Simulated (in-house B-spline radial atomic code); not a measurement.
**Tc²⁺: density, ELF and screening along the radius**

How do the shells of Tc²⁺ show in real space, and how much do the settings move them?

Program: in-house B-spline radial atomic code version 1. Level of theory: several methods, spin-polarised, as named in each step; spherical all-electron atom at the radial basis limit. These are calculated values, not measurements, unless marked.

**1. The atom as given**

* element: technetium (Z = 43)
* charge: +2
* electrons: 41
* configuration: [Kr] 4d5
* nucleus: point (non-relativistic runs) or finite (X2C runs)

Outer shells as boxes (Hund's rule):

[Kr] 4d5
```
[Kr] core
4d [↑ ][↑ ][↑ ][↑ ][↑ ]
```

Where spins are not typed, each open shell is filled with up spins first.

**2. revTPSS, non-rel.**

Input settings:

```ini
Z = 43
electrons = 41.0
configuration = [Kr] 4d5
hamiltonian = nr
method = revtpss,revtpss
spin_polarised = True
```

Launch:

```bash
python run_scf.py task.json out
```

One command runs all members of the session, one after another, from task.json.

Main fields of the result record, rounded:

```text
status: converged
scf [iteration, energy, orbital gradient]:
  - [1, -4205.08797805, 0.0639]
  - [2, -4205.09140491, 0.00248]
  - [3, -4205.09144876, 0.000867]
  - [4, -4205.09145136, 0.000357]
  - [5, -4205.09145168, 5.41e-05]
  - [6, -4205.09145171, 1.2e-05]
  - [7, -4205.09145171, 5.16e-07]
  - [8, -4205.09145171, 9.62e-08]
energy [hartree]: {"total": -4205.09145171, "kinetic": 4203.17089649, "nuclear": -9984.25723801, "coulomb": 1701.06016245, "xc": -125.065272637}
orbitals [hartree, bohr; first row names the columns]:
  - ["name", "occ", "eps", "<r>", "<r^2>", "<1/r>", "r_max", "density_at_nucleus", "spin_orbit_zeta"]
  - ["1s up", 1.0, -748.23082, 0.035427, 0.0016795, 42.503, 0.023439, 24739.0, "-"]
  - ["1s down", 1.0, -748.23129, 0.035427, 0.0016795, 42.503, 0.023439, 24739.0, "-"]
  - ["2s up", 1.0, -105.39327, 0.15461, 0.0281, 9.5974, 0.13073, 2510.5, "-"]
  - ["2s down", 1.0, -105.37143, 0.15459, 0.028094, 9.5988, 0.13072, 2511.4, "-"]
  - ["2p up", 3.0, -97.229666, 0.13256, 0.021404, 9.5844, 0.10292, "-", 2.7061]
  - ["2p down", 3.0, -97.213055, 0.13254, 0.021398, 9.5856, 0.10291, "-", 2.7069]
  - ["3s up", 1.0, -18.826179, 0.42696, 0.20853, 3.3475, 0.38303, 448.52, "-"]
  - ["3s down", 1.0, -18.816922, 0.42691, 0.20843, 3.3468, 0.38314, 448.16, "-"]
  - ["3p up", 3.0, -15.662077, 0.42156, 0.2065, 3.2539, 0.3705, "-", 0.44831]
  - ["3p down", 3.0, -15.648628, 0.42146, 0.20633, 3.2534, 0.37063, "-", 0.44792]
  - ["3d up", 5.0, -9.9075621, 0.39862, 0.1905, 3.0804, 0.31162, "-", 0.055213]
  - ["3d down", 5.0, -9.8825735, 0.39839, 0.19016, 3.0806, 0.31185, "-", 0.055191]
  - ["4s up", 1.0, -3.199983, 1.0916, 1.3483, 1.239, 0.97783, 75.705, "-"]
  - ["4s down", 1.0, -3.0736856, 1.0845, 1.3317, 1.25, 0.97163, 77.432, "-"]
  - ["4p up", 3.0, -2.284541, 1.1873, 1.6112, 1.1264, 1.0377, "-", 0.065171]
  - ["4p down", 3.0, -2.1457241, 1.1806, 1.596, 1.1367, 1.0278, "-", 0.066845]
  - ["4d up", 5.0, -0.88269332, 1.5812, 2.9677, 0.83618, 1.2499, "-", 0.0045692]
sum_r [bohr^k]: {"-1": 232.192, "1": 25.72926, "2": 30.8869}
density_at_nucleus [bohr^-3]: 55550.15
spin_density_at_nucleus [bohr^-3]: -2.227152
mass_velocity [hartree]: -274.1261
darwin [hartree]: 199.804
radius_at_0.001 [bohr]: 3.474
radius_enclosing_fraction [bohr]: {"0.5": 0.4086, "0.9": 1.479, "0.99": 2.629}
slater [hartree]:
  F0(4p up,4p up): 0.75825
  F2(4p up,4p up): 0.39965
  F0(4p up,4p down): 0.76049
  F2(4p up,4p down): 0.40029
  F0(4p up,4d up): 0.6474
  F2(4p up,4d up): 0.31818
  G1(4p up,4d up): 0.39798
  G3(4p up,4d up): 0.24276
  F0(4p down,4p down): 0.76277
  F2(4p down,4p down): 0.40097
  F0(4p down,4d up): 0.64869
  F2(4p down,4d up): 0.31768
  F0(4d up,4d up): 0.57349
  F2(4d up,4d up): 0.28748
  F4(4d up,4d up): 0.18765
```

Run time: 0.11 s. Hardware: 1 thread, shared host.

radius_at_0.001 is where the density falls to 0.001 electrons per bohr³. Meta-GGA runs start from a PBE run whose iterations are not counted.

The record's radial tables, every 2nd point:

```
r (bohr)  4πr²n (1/bohr)       ELF  screened charge r·V (e)  reduced gradient s  4πr²(n↑−n↓)
 0.00511           11.75    0.9992                    41.83              0.4209   -0.0004700
 0.00761           21.03    0.9985                    41.27              0.4508   -0.0008417
  0.0113           33.84    0.9965                    40.48              0.4974    -0.001363
  0.0169           47.20    0.9873                    39.36              0.5715    -0.001968
  0.0252           53.43    0.9251                    37.86              0.6743    -0.002543
  0.0376           48.87    0.5730                    35.87              0.7261    -0.002943
  0.0561           46.41    0.3077                    33.27              0.4620     0.001795
  0.0836           60.11    0.6140                    29.94              0.2861      0.04732
   0.125           64.93    0.7480                    25.91              0.4592       0.2441
   0.186           45.93    0.3473                    21.48              0.5137       0.6360
   0.277           48.34    0.5301                    16.62              0.2134       0.7783
   0.413           45.13    0.7743                    11.96              0.4757       0.1770
   0.615           17.21    0.2699                    8.404              0.8032       0.2794
   0.918           12.65    0.5591                    5.394              0.2762        2.502
    1.37           9.390    0.7505                    3.161              0.6450        3.550
    2.04           2.703    0.3795                    2.230               1.297        1.795
    3.04          0.3617   0.06839                    2.022               2.945       0.3314
    4.53         0.01756  0.002599                    2.001               10.03      0.01744
```

**3. LDA (VWN5), X2C**

Input settings:

```ini
Z = 43
electrons = 41.0
configuration = [Kr] 4d5
hamiltonian = x2c
method = lda,vwn
spin_polarised = True
nucleus = fermi
rms_radius = 4.411169945885085
mass_number = 97
atomic_mass = 96.90636072
speed_of_light = 137.035999084
```

Main fields:

```text
status: converged
iterations: 10
energy [hartree]: {"total": -4279.60567238, "kinetic": 4443.86052675, "nuclear": -10322.8526532, "coulomb": 1723.70550711, "xc": -124.319053059}
orbitals [hartree, bohr; first row names the columns]:
  - ["name", "occ", "eps", "<r>"]
  - ["1s up", 1.0, -765.22874, 0.033814]
  - ["1s down", 1.0, -765.22875, 0.033814]
  - ["2s up", 1.0, -109.72594, 0.14937]
  - ["2s down", 1.0, -109.70229, 0.14936]
  - ["2p up", 3.0, -98.372527, 0.13023]
  - ["2p down", 3.0, -98.354108, 0.13022]
  - ["3s up", 1.0, -19.583329, 0.41615]
  - ["3s down", 1.0, -19.5665, 0.41604]
  - ["3p up", 3.0, -15.852735, 0.41689]
  - ["3p down", 3.0, -15.834388, 0.41672]
  - ["3d up", 5.0, -9.7810046, 0.39952]
  - ["3d down", 5.0, -9.7563265, 0.39921]
  - ["4s up", 1.0, -3.3328574, 1.0592]
  - ["4s down", 1.0, -3.218761, 1.0542]
  - ["4p up", 3.0, -2.3098554, 1.1725]
  - ["4p down", 3.0, -2.1888179, 1.1677]
  - ["4d up", 5.0, -0.87864721, 1.608]
sum_r [bohr^k]: {"-1": 243.4707, "1": 25.64849, "2": 31.02368}
```

It took 0.12 s on 1 thread, shared host.

The record's radial tables, every 4th point:

```
r (bohr)  4πr²n (1/bohr)      ELF  screened charge r·V (e)  reduced gradient s  4πr²(n↑−n↓)
 0.00513           15.92   0.9992                    41.77              0.5612   -0.0005546
  0.0114           39.41   0.9960                    40.38              0.5629    -0.001369
  0.0254           54.51   0.8991                    37.72              0.7106    -0.002276
  0.0565           47.66   0.3193                    33.09              0.4245     0.003259
   0.126           64.37   0.7387                    25.70              0.4834       0.2509
   0.280           49.22   0.5669                    16.40              0.2150       0.7556
   0.623           16.65   0.2477                    8.258              0.7687       0.3186
    1.39           8.836   0.7244                    3.122              0.6732        3.440
    3.09          0.3589  0.07098                    2.022               2.898       0.3355
```

**4. PBE, X2C**

The settings differ from step 3 so:

```diff
@@ -4,3 +4,3 @@
 hamiltonian = x2c
-method = lda,vwn
+method = pbe,pbe
 spin_polarised = True
```

Main fields:

```text
status: converged
iterations: 10
energy [hartree]: {"total": -4284.11594982, "kinetic": 4450.16552821, "nuclear": -10329.6731968, "coulomb": 1724.29627866, "xc": -128.904559919}
orbitals [hartree, bohr; first row names the columns]:
  - ["name", "occ", "eps", "<r>"]
  - ["1s up", 1.0, -766.31038, 0.033776]
  - ["1s down", 1.0, -766.311, 0.033776]
  - ["2s up", 1.0, -109.84965, 0.14919]
  - ["2s down", 1.0, -109.82578, 0.14918]
  - ["2p up", 3.0, -98.402078, 0.13016]
  - ["2p down", 3.0, -98.384335, 0.13015]
  - ["3s up", 1.0, -19.620208, 0.41526]
  - ["3s down", 1.0, -19.608156, 0.41524]
  - ["3p up", 3.0, -15.859533, 0.41624]
  - ["3p down", 3.0, -15.845807, 0.41618]
  - ["3d up", 5.0, -9.7634937, 0.39916]
  - ["3d down", 5.0, -9.7417202, 0.39901]
  - ["4s up", 1.0, -3.3308735, 1.0615]
  - ["4s down", 1.0, -3.2084283, 1.0541]
  - ["4p up", 3.0, -2.3078049, 1.1745]
  - ["4p down", 3.0, -2.1745966, 1.1671]
  - ["4d up", 5.0, -0.87525631, 1.6047]
sum_r [bohr^k]: {"-1": 243.6407, "1": 25.62918, "2": 30.95285}
```

It took 0.12 s on 1 thread, shared host.

Fields along the radius, from the same record (one point in 4):

```
r (bohr)  4πr²n (1/bohr)      ELF  screened charge r·V (e)  reduced gradient s  4πr²(n↑−n↓)
 0.00513           15.97   0.9992                    41.77              0.5615   -0.0006899
  0.0114           39.50   0.9960                    40.38              0.5632    -0.001699
  0.0254           54.55   0.8990                    37.72              0.7114    -0.002846
  0.0565           47.64   0.3188                    33.09              0.4238     0.001172
   0.126           64.40   0.7392                    25.70              0.4841       0.2490
   0.280           49.25   0.5676                    16.39              0.2133       0.7509
   0.622           16.61   0.2476                    8.270              0.7764       0.2890
    1.39           8.889   0.7260                    3.114              0.6736        3.490
    3.08          0.3580  0.07001                    2.023               2.879       0.3344
```

**5. Hartree-Fock, X2C**

The settings differ from step 4 so:

```diff
@@ -4,3 +4,3 @@
 hamiltonian = x2c
-method = pbe,pbe
+method = hf
 spin_polarised = True
```

Main fields:

```text
status: converged
iterations: 11
energy [hartree]: {"total": -4282.37489463, "kinetic": 4449.81159659, "nuclear": -10329.7145802, "coulomb": 1724.77632782, "exact_exchange": -127.248238808}
orbitals [hartree, bohr; first row names the columns]:
  - ["name", "occ", "eps", "<r>"]
  - ["1s up", 1.0, -778.19311, 0.033765]
  - ["1s down", 1.0, -778.19554, 0.033765]
  - ["2s up", 1.0, -114.40206, 0.14888]
  - ["2s down", 1.0, -114.35749, 0.14885]
  - ["2p up", 3.0, -102.24222, 0.1302]
  - ["2p down", 3.0, -102.19881, 0.13016]
  - ["3s up", 1.0, -21.645065, 0.41272]
  - ["3s down", 1.0, -21.624766, 0.41261]
  - ["3p up", 3.0, -17.54146, 0.41407]
  - ["3p down", 3.0, -17.515529, 0.41389]
  - ["3d up", 5.0, -10.906214, 0.39736]
  - ["3d down", 5.0, -10.841339, 0.3982]
  - ["4s up", 1.0, -4.0176021, 1.0747]
  - ["4s down", 1.0, -3.7452962, 1.0592]
  - ["4p up", 3.0, -2.8338025, 1.1861]
  - ["4p down", 3.0, -2.4730799, 1.17]
  - ["4d up", 5.0, -1.1026819, 1.586]
sum_r [bohr^k]: {"-1": 243.6382, "1": 25.56565, "2": 30.59183}
```

Wall time 0.17 s (1 thread, shared host).

The record's radial tables, every 4th point:

```
r (bohr)  4πr²n (1/bohr)      ELF  screened charge r·V (e)  reduced gradient s  4πr²(n↑−n↓)
 0.00511           15.88   0.9992                    41.78              0.5609    -0.001174
  0.0114           39.51   0.9960                    40.38              0.5626    -0.002903
  0.0253           54.60   0.9017                    37.73              0.7108    -0.004916
  0.0561           47.43   0.3150                    33.14              0.4297    -0.006133
   0.125           64.75   0.7449                    25.78              0.4803       0.2422
   0.277           48.96   0.5539                    16.52              0.2085       0.7564
   0.617           16.78   0.2506                    8.334              0.7974       0.2112
    1.37           9.296   0.7409                    3.150              0.6475        3.609
    3.05          0.3517  0.06813                    2.020               3.012       0.3266
```

**6. B97-1, X2C**

The settings differ from step 5 so:

```diff
@@ -4,3 +4,3 @@
 hamiltonian = x2c
-method = hf
+method = b97_1
 spin_polarised = True
```

Main fields:

```text
status: converged
iterations: 10
energy [hartree]: {"total": -4284.33250732, "kinetic": 4450.06365088, "nuclear": -10330.0897491, "coulomb": 1724.8414053, "exact_exchange": -26.7055916734, "xc": -102.442222735}
orbitals [hartree, bohr; first row names the columns]:
  - ["name", "occ", "eps", "<r>"]
  - ["1s up", 1.0, -768.74609, 0.033775]
  - ["1s down", 1.0, -768.74646, 0.033775]
  - ["2s up", 1.0, -110.82246, 0.14914]
  - ["2s down", 1.0, -110.79443, 0.14913]
  - ["2p up", 3.0, -99.220258, 0.13019]
  - ["2p down", 3.0, -99.19714, 0.13017]
  - ["3s up", 1.0, -20.0434, 0.41488]
  - ["3s down", 1.0, -20.027648, 0.41475]
  - ["3p up", 3.0, -16.21388, 0.41594]
  - ["3p down", 3.0, -16.195224, 0.41572]
  - ["3d up", 5.0, -10.014743, 0.39877]
  - ["3d down", 5.0, -9.9817891, 0.39868]
  - ["4s up", 1.0, -3.4753185, 1.0629]
  - ["4s down", 1.0, -3.3295889, 1.0574]
  - ["4p up", 3.0, -2.4159502, 1.1756]
  - ["4p down", 3.0, -2.249336, 1.1724]
  - ["4d up", 5.0, -0.91756945, 1.5928]
sum_r [bohr^k]: {"-1": 243.6494, "1": 25.58666, "2": 30.75113}
```

It took 0.17 s on 1 thread, shared host.

Fields along the radius, from the same record (one point in 4):

```
r (bohr)  4πr²n (1/bohr)      ELF  screened charge r·V (e)  reduced gradient s  4πr²(n↑−n↓)
 0.00512           15.93   0.9992                    41.77              0.5614   -0.0005624
  0.0114           39.50   0.9960                    40.38              0.5631    -0.001378
  0.0253           54.57   0.9011                    37.73              0.7106    -0.002137
  0.0563           47.54   0.3173                    33.11              0.4268     0.003941
   0.125           64.72   0.7432                    25.78              0.4796       0.2469
   0.278           49.04   0.5581                    16.48              0.2124       0.7729
   0.619           16.79   0.2515                    8.302              0.7823       0.2892
    1.38           9.069   0.7315                    3.130              0.6604        3.540
    3.06          0.3529  0.06672                    2.022               2.948       0.3275
```

**7. The runs side by side**

| run | total energy (hartree) | highest level (eV) | radius holding 50 / 90 / 99 % (bohr) | radius at n = 0.001 (bohr) | ELF minima on the full grid (bohr) |
| --- | --- | --- | --- | --- | --- |
| revTPSS, non-rel. | -4205.0915 | -24.019 | 0.409 / 1.48 / 2.63 | 3.47 | 0.056, 0.23, 0.75 |
| LDA (VWN5), X2C | -4279.6057 | -23.909 | 0.406 / 1.48 / 2.67 | 3.52 | 0.057, 0.19, 0.76 |
| PBE, X2C | -4284.1159 | -23.817 | 0.405 / 1.48 / 2.67 | 3.51 | 0.057, 0.19, 0.76 |
| Hartree-Fock, X2C | -4282.3749 | -30.006 | 0.405 / 1.48 / 2.62 | 3.46 | 0.056, 0.23, 0.75 |
| B97-1, X2C | -4284.3325 | -24.968 | 0.405 / 1.48 / 2.64 | 3.48 | 0.056, 0.19, 0.76 |

In the first run ELF has 3 minima on the grid, which mark the borders between shells. On the record's full grid the screened charge (r times the electrostatic potential) falls from 42.9 near the nucleus to 2.00 at 5.5 bohr; far out it tends to the net charge, 2. The grid is coarse (about 22 % a step), so the places of minima are rough. For X2C runs ELF uses the non-relativistic kinetic energy density, and the fields carry no picture-change correction.
